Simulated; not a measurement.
**ClH₅N₂Si₂: one molecule under many settings**

Aim: run ClH₅N₂Si₂ under a spread of inputs, and see what each costs and gives.

Computed with an electronic-structure code, Gaussian basis. Level: the settings change from run to run.

## 1. The geometry

The structure was relaxed beforehand with PBE0-D4 in a triple-zeta def2 set.

10 atoms, charge 0, spin multiplicity 1.

Atoms are counted from 1 here; the program's logs count them from 0.

Bond lengths: N1–Si2 1.738 Å, N1–H6 1.011 Å, N1–H7 1.008 Å, Si2–Cl3 2.181 Å, Si2–N4 1.846 Å, N4–Si5 1.643 Å, N4–H8 1.016 Å, Si5–H9 1.464 Å, Si5–H10 1.479 Å. Angles: Si2–N1–H6 121.3°, Si2–N1–H7 116.5°, H6–N1–H7 110.5°, N1–Si2–Cl3 105.7°, N1–Si2–N4 96.5°, Cl3–Si2–N4 91.4°, Si2–N4–Si5 132.4°, Si2–N4–H8 111.1°, Si5–N4–H8 116.3°, N4–Si5–H9 123.1°, N4–Si5–H10 117.2°, H9–Si5–H10 117.2°.

## 2. RPA/def2-mTZVPP

This run has atoms shaken by 0.03 Å.

Contents of in.yaml:

```yaml
crystal:
  periodic: [false, false, false]
  atoms:
    - {symbol: N, position_ang: [-0.578550, -1.222162, -1.703324]}
    - {symbol: Si, position_ang: [0.903263, -0.789194, -0.775344]}
    - {symbol: Cl, position_ang: [1.207252, 1.404763, -1.261976]}
    - {symbol: N, position_ang: [0.072817, -0.261453, 0.762381]}
    - {symbol: Si, position_ang: [0.163623, 1.036033, 1.742716]}
    - {symbol: H, position_ang: [-1.374212, -0.555561, -1.888813]}
    - {symbol: H, position_ang: [-0.412918, -1.747248, -2.477660]}
    - {symbol: H, position_ang: [-0.489440, -1.025972, 1.095238]}
    - {symbol: H, position_ang: [0.967388, 2.122091, 1.438134]}
    - {symbol: H, position_ang: [-0.430722, 0.854007, 3.113875]}
basis:
  gaussian: {orbitals: def2-mTZVPP}
hamiltonian: {xc: {name: HF}}
correlation: {method: rpa}
```

Launch:

```sh
dft run in.yaml --threads 4 --pin off --events-out ev --progress --plain --max-ram 10444MiB
```

Standard output:

```text
Functional definition: HF
  name "HF"
  cite "Fock, Z. Phys. 61, 126 (1930) doi:10.1007/BF01340294"
  parent pbe
  exchange = exact_x
  correlation = 0
1412 factors; integrals over basis functions are off by at most 1.0e-3 eV
mean field evaluation 1: about -31267.4882 eV, gradient 4.7e1 eV
mean field evaluation 2: about -31267.4883 eV, gradient 4.7e1 eV
mean field evaluation 4: about -31272.6306 eV, gradient 4.4e0 eV
mean field evaluation 8: about -31272.7150 eV, gradient 4.4e-1 eV
mean field -31272.71674277 eV, -1149.2511428882 hartree, gradient 1.9e-6 eV, S^2 0.000000; 0 other end points of the search recorded, 0 dependent functions left out
17 core orbitals not correlated: weight in the atoms' cores, before any rotation towards them, 1.000 or more for the frozen orbitals, at most 0.000 for the correlated occupied ones
reference -31272.71674277 eV, -1149.2511428882 hartree; 15, 15 occupied and 122, 122 virtual orbitals, 1412 factors
Total energy: -31295.72363055 eV, -1150.0966304193 hartree
```

It took 4.4 s on 4 threads of Intel Xeon Platinum 8259CL at 2.50GHz, shared host.

## 3. CCSD/6-31++G**

Set apart from the defaults: charge +1, multiplicity 2.

Contents of in.yaml:

```yaml
crystal:
  periodic: [false, false, false]
  atoms:
    - {symbol: N, position_ang: [-0.559765, -1.176516, -1.689487]}
    - {symbol: Si, position_ang: [0.881773, -0.713106, -0.835955]}
    - {symbol: Cl, position_ang: [1.188868, 1.396562, -1.296743]}
    - {symbol: N, position_ang: [0.053545, -0.290308, 0.758827]}
    - {symbol: Si, position_ang: [0.134062, 1.029894, 1.733531]}
    - {symbol: H, position_ang: [-1.311768, -0.518643, -1.846585]}
    - {symbol: H, position_ang: [-0.433541, -1.767227, -2.496684]}
    - {symbol: H, position_ang: [-0.495682, -1.072226, 1.104069]}
    - {symbol: H, position_ang: [1.003787, 2.175496, 1.458175]}
    - {symbol: H, position_ang: [-0.378282, 0.884973, 3.113653]}
basis:
  gaussian: {orbitals: "6-31++G**"}
total_charge: 1
magnetization: {spin_polarized: true, initial_magnetization: 1}
hamiltonian: {xc: {name: HF}}
correlation: {method: ccsd}
```

Same command.

Standard output, cut to the lines that bear on the results:

```text
Functional definition: HF
  name "HF"
  cite "Fock, Z. Phys. 61, 126 (1930) doi:10.1007/BF01340294"
  parent pbe
[...]
1209 factors; integrals over basis functions are off by at most 1.4e-3 eV
[...]
mean field -31264.41140487 eV, -1148.9459273496 hartree, gradient 2.8e-6 eV, S^2 0.753903; 3 other end points of the search recorded, 0 dependent functions left out
determinant -31264.41140487 eV, -1148.9459273496 hartree, with singles and doubles -31282.81774155 eV, -1149.6223477464 hartree
determinant -31262.33096643 eV, -1148.8694726473 hartree, with singles and doubles -31280.57905592 eV, -1149.5400775672 hartree
determinant -31260.97589983 eV, -1148.8196748681 hartree, with singles and doubles -31278.60863984 eV, -1149.4676661117 hartree
17 core orbitals not correlated: weight in the atoms' cores, before any rotation towards them, 1.000 or more for the frozen orbitals, at most 0.000 for the correlated occupied ones
reference -31264.41140487 eV, -1148.9459273496 hartree; 15, 14 occupied and 105, 106 virtual orbitals, 1209 factors
second order -17.10007675 eV of doubles, -0.00000000 eV of singles
cycle   1  -18.36444668 eV  change   -4.6e-1 eV  update   2.9e-2
[...]
cycle  11  -18.39941270 eV  change    1.3e-5 eV  update   2.5e-5
Total energy: -31282.81081757 eV, -1149.6220932949 hartree
```

It took 54 s on 4 threads of Intel Xeon Platinum 8259CL at 2.50GHz, shared host; peak memory 1.9 GiB.

⟨S²⟩ 0.754, T1 0.018.

## 4. PBEsol/def2-TZVPD

This run has atoms shaken by 0.08 Å, a point charge of 1.00 e beside it, high accuracy.

Contents of in.yaml:

```yaml
crystal:
  periodic: [false, false, false]
  atoms:
    - {symbol: N, position_ang: [-0.393937, -1.162556, -1.615883]}
    - {symbol: Si, position_ang: [0.809510, -0.709629, -0.880417]}
    - {symbol: Cl, position_ang: [1.128033, 1.399438, -1.305309]}
    - {symbol: N, position_ang: [0.062478, -0.353973, 0.704807]}
    - {symbol: Si, position_ang: [0.071361, 1.015728, 1.824987]}
    - {symbol: H, position_ang: [-1.212140, -0.541190, -1.744147]}
    - {symbol: H, position_ang: [-0.494288, -1.804655, -2.366435]}
    - {symbol: H, position_ang: [-0.442907, -1.058335, 1.170913]}
    - {symbol: H, position_ang: [1.034968, 2.171792, 1.399484]}
    - {symbol: H, position_ang: [-0.415683, 0.783978, 3.099050]}
basis:
  gaussian: {orbitals: def2-TZVPD, point_charges: [{charge: 1.00, position_ang: [5.608, -0.061, -0.246]}]}
hamiltonian: {xc: {name: PBEsol}}
accuracy: high
output: {forces: true}
```

Same command.

Standard output, cut to the lines that bear on the results:

```text
Functional definition: PBEsol
  name "PBEsol"
  cite "Perdew et al., Phys. Rev. Lett. 100, 136406 (2008) doi:10.1103/PhysRevLett.100.136406"
  cite "Perdew, Burke & Ernzerhof, Phys. Rev. Lett. 77, 3865 (1996) doi:10.1103/PhysRevLett.77.3865"
  parent pbesol
[...]
4159 factors; integrals over basis functions are off by at most 3.7e-9 eV
[...]
mean field -31265.47681571 eV, -1148.9850804761 hartree, gradient 2.0e-8 eV, S^2 0.000000; 1 other end points of the search recorded, 0 dependent functions left out
[...]
reference -31265.47682115 eV, -1148.9850806760 hartree; 32, 32 occupied and 219, 219 virtual orbitals, 4159 factors
Total energy: -31265.47682115 eV, -1148.9850806760 hartree
Atom 0 at    -0.393937    -1.162556    -1.615883 Å, force    -9.821611    -2.452616    -5.860169 eV/Å
Atom 1 at     0.809510    -0.709629    -0.880417 Å, force     9.295725     3.375301     5.819326 eV/Å
Atom 2 at     1.128033     1.399438    -1.305309 Å, force     0.242584     0.030216    -0.047731 eV/Å
Atom 3 at     0.062478    -0.353973     0.704807 Å, force     1.089590     3.578013     1.697943 eV/Å
Atom 4 at     0.071361     1.015728     1.824987 Å, force     1.544123    -0.178089    -4.505234 eV/Å
Atom 5 at    -1.212140    -0.541190    -1.744147 Å, force     0.084334    -0.112183     0.422987 eV/Å
Atom 6 at    -0.494288    -1.804655    -2.366435 Å, force     0.383534    -1.048548    -0.814121 eV/Å
Atom 7 at    -0.442907    -1.058335     1.170913 Å, force    -1.074220    -1.912549     0.552875 eV/Å
Atom 8 at     1.034968     2.171792     1.399484 Å, force    -0.783058    -0.852187     0.619283 eV/Å
Atom 9 at    -0.415683     0.783978     3.099050 Å, force    -0.661067    -0.394472     2.211833 eV/Å
Dipole moment:    -1.197122    -0.098711     0.640432 e Å
```

Run time: 35 s. Hardware: 4 threads of Intel Xeon Platinum 8259CL at 2.50GHz, shared host; peak memory 1.7 GiB.

Largest force 11.697 eV/Å, dipole 6.54 D.

## 5. SVWN5/def2-TZVPD

Options: a point charge of 0.50 e beside it.

Contents of in.yaml:

```yaml
crystal:
  periodic: [false, false, false]
  atoms:
    - {symbol: N, position_ang: [-0.559765, -1.176516, -1.689487]}
    - {symbol: Si, position_ang: [0.881773, -0.713106, -0.835955]}
    - {symbol: Cl, position_ang: [1.188868, 1.396562, -1.296743]}
    - {symbol: N, position_ang: [0.053545, -0.290308, 0.758827]}
    - {symbol: Si, position_ang: [0.134062, 1.029894, 1.733531]}
    - {symbol: H, position_ang: [-1.311768, -0.518643, -1.846585]}
    - {symbol: H, position_ang: [-0.433541, -1.767227, -2.496684]}
    - {symbol: H, position_ang: [-0.495682, -1.072226, 1.104069]}
    - {symbol: H, position_ang: [1.003787, 2.175496, 1.458175]}
    - {symbol: H, position_ang: [-0.378282, 0.884973, 3.113653]}
basis:
  gaussian: {orbitals: def2-TZVPD, point_charges: [{charge: 0.50, position_ang: [4.173, 0.758, -0.301]}]}
hamiltonian: {xc: {name: SVWN5}}
output: {forces: true}
```

The command is unchanged.

Standard output, cut to the lines that bear on the results:

```text
Functional definition: SVWN5
  name "SVWN5"
  cite "Dirac, Proc. Camb. Phil. Soc. 26, 376 (1930) doi:10.1017/S0305004100016108"
  cite "Slater, Phys. Rev. 81, 385 (1951) doi:10.1103/PhysRev.81.385"
  cite "Vosko, Wilk & Nusair, Can. J. Phys. 58, 1200 (1980) doi:10.1139/p80-159"
[...]
1443 factors; their error is unknown
[...]
mean field -31215.51853282 eV, -1147.1491474426 hartree, gradient 5.5e-5 eV, S^2 0.000000; 1 other end points of the search recorded, 0 dependent functions left out
[...]
reference -31215.51859183 eV, -1147.1491496115 hartree; 32, 32 occupied and 219, 219 virtual orbitals, 1443 factors
Total energy: -31215.51859183 eV, -1147.1491496115 hartree
Atom 0 at    -0.559765    -1.176516    -1.689487 Å, force     0.766731     0.069754     0.573301 eV/Å
Atom 1 at     0.881773    -0.713106    -0.835955 Å, force    -0.535752     0.009183     0.136515 eV/Å
Atom 2 at     1.188868     1.396562    -1.296743 Å, force     0.235814     0.033020     0.152388 eV/Å
Atom 3 at     0.053545    -0.290308     0.758827 Å, force     0.578119     0.223518    -0.613229 eV/Å
Atom 4 at     0.134062     1.029894     1.733531 Å, force    -0.260527     0.070042     0.147873 eV/Å
Atom 5 at    -1.311768    -0.518643    -1.846585 Å, force    -0.395652     0.319897     0.005452 eV/Å
Atom 6 at    -0.433541    -1.767227    -2.496684 Å, force     0.052434    -0.350165    -0.407751 eV/Å
Atom 7 at    -0.495682    -1.072226     1.104069 Å, force    -0.315902    -0.433221     0.163548 eV/Å
Atom 8 at     1.003787     2.175496     1.458175 Å, force     0.185565     0.144426    -0.151763 eV/Å
Atom 9 at    -0.378282     0.884973     3.113653 Å, force    -0.058176    -0.049290     0.137816 eV/Å
Dipole moment:    -0.913598    -0.009602     0.748010 e Å
```

Wall time 4.8 s (4 threads of Intel Xeon Platinum 8259CL at 2.50GHz, shared host).

Largest force 0.960 eV/Å, dipole 5.67 D.

## 6. wB97/cc-pVDZ

Options: unrestricted orbitals, atoms shaken by 0.15 Å, a grid of angular degree 23, relativity set to scalar, high accuracy.

Contents of in.yaml:

```yaml
crystal:
  periodic: [false, false, false]
  atoms:
    - {symbol: N, position_ang: [-0.596636, -1.141565, -1.384240]}
    - {symbol: Si, position_ang: [0.877779, -0.776467, -0.762808]}
    - {symbol: Cl, position_ang: [1.115833, 1.448307, -1.194204]}
    - {symbol: N, position_ang: [0.009658, -0.373277, 0.913349]}
    - {symbol: Si, position_ang: [0.290737, 1.072255, 1.495155]}
    - {symbol: H, position_ang: [-1.089921, -0.403402, -1.823549]}
    - {symbol: H, position_ang: [-0.339885, -1.484436, -2.622277]}
    - {symbol: H, position_ang: [-0.373469, -0.964801, 1.119621]}
    - {symbol: H, position_ang: [0.707858, 2.181177, 1.314974]}
    - {symbol: H, position_ang: [-0.325848, 0.616341, 3.116022]}
basis:
  gaussian: {orbitals: cc-pVDZ, final_grid: {core_spheres: 8, valence_spheres: 7, degree: 23}}
magnetization: {spin_polarized: true, initial_magnetization: 0}
hamiltonian: {xc: {name: wB97}, pseudopotentials: {relativity: scalar}}
accuracy: high
```

Same command.

Standard output, cut to the lines that bear on the results:

```text
Functional definition: wB97
  name "wB97"
  cite "Chai & Head-Gordon, J. Chem. Phys. 128, 084106 (2008) doi:10.1063/1.2834918"
  cite "Becke, J. Chem. Phys. 107, 8554 (1997) doi:10.1063/1.475007"
[...]
  # The coefficients of nought are those of the uniform gas.
[...]
      + integral(e_c_pw_opposite_spin*poly(b97_u_opposite, 1, cos1, cos2, cos3, cos4))
2559 factors; integrals over basis functions are off by at most 4.0e-9 eV
643 factors; integrals over basis functions are off by at most 2.2e-9 eV
[...]
mean field -31395.58667195 eV, -1153.7665295012 hartree, gradient 3.0e-8 eV, S^2 0.000000; 0 other end points of the search recorded, 0 dependent functions left out
reference -31395.58667101 eV, -1153.7665294665 hartree; 32, 32 occupied and 75, 75 virtual orbitals, 2559 factors
Total energy: -31395.58667101 eV, -1153.7665294665 hartree
Relativity: scalar
```

Wall time 7.5 s (4 threads of Intel Xeon Platinum 8259CL at 2.50GHz, shared host).

⟨S²⟩ 0.000.

(Continued in part 2 of 2.)
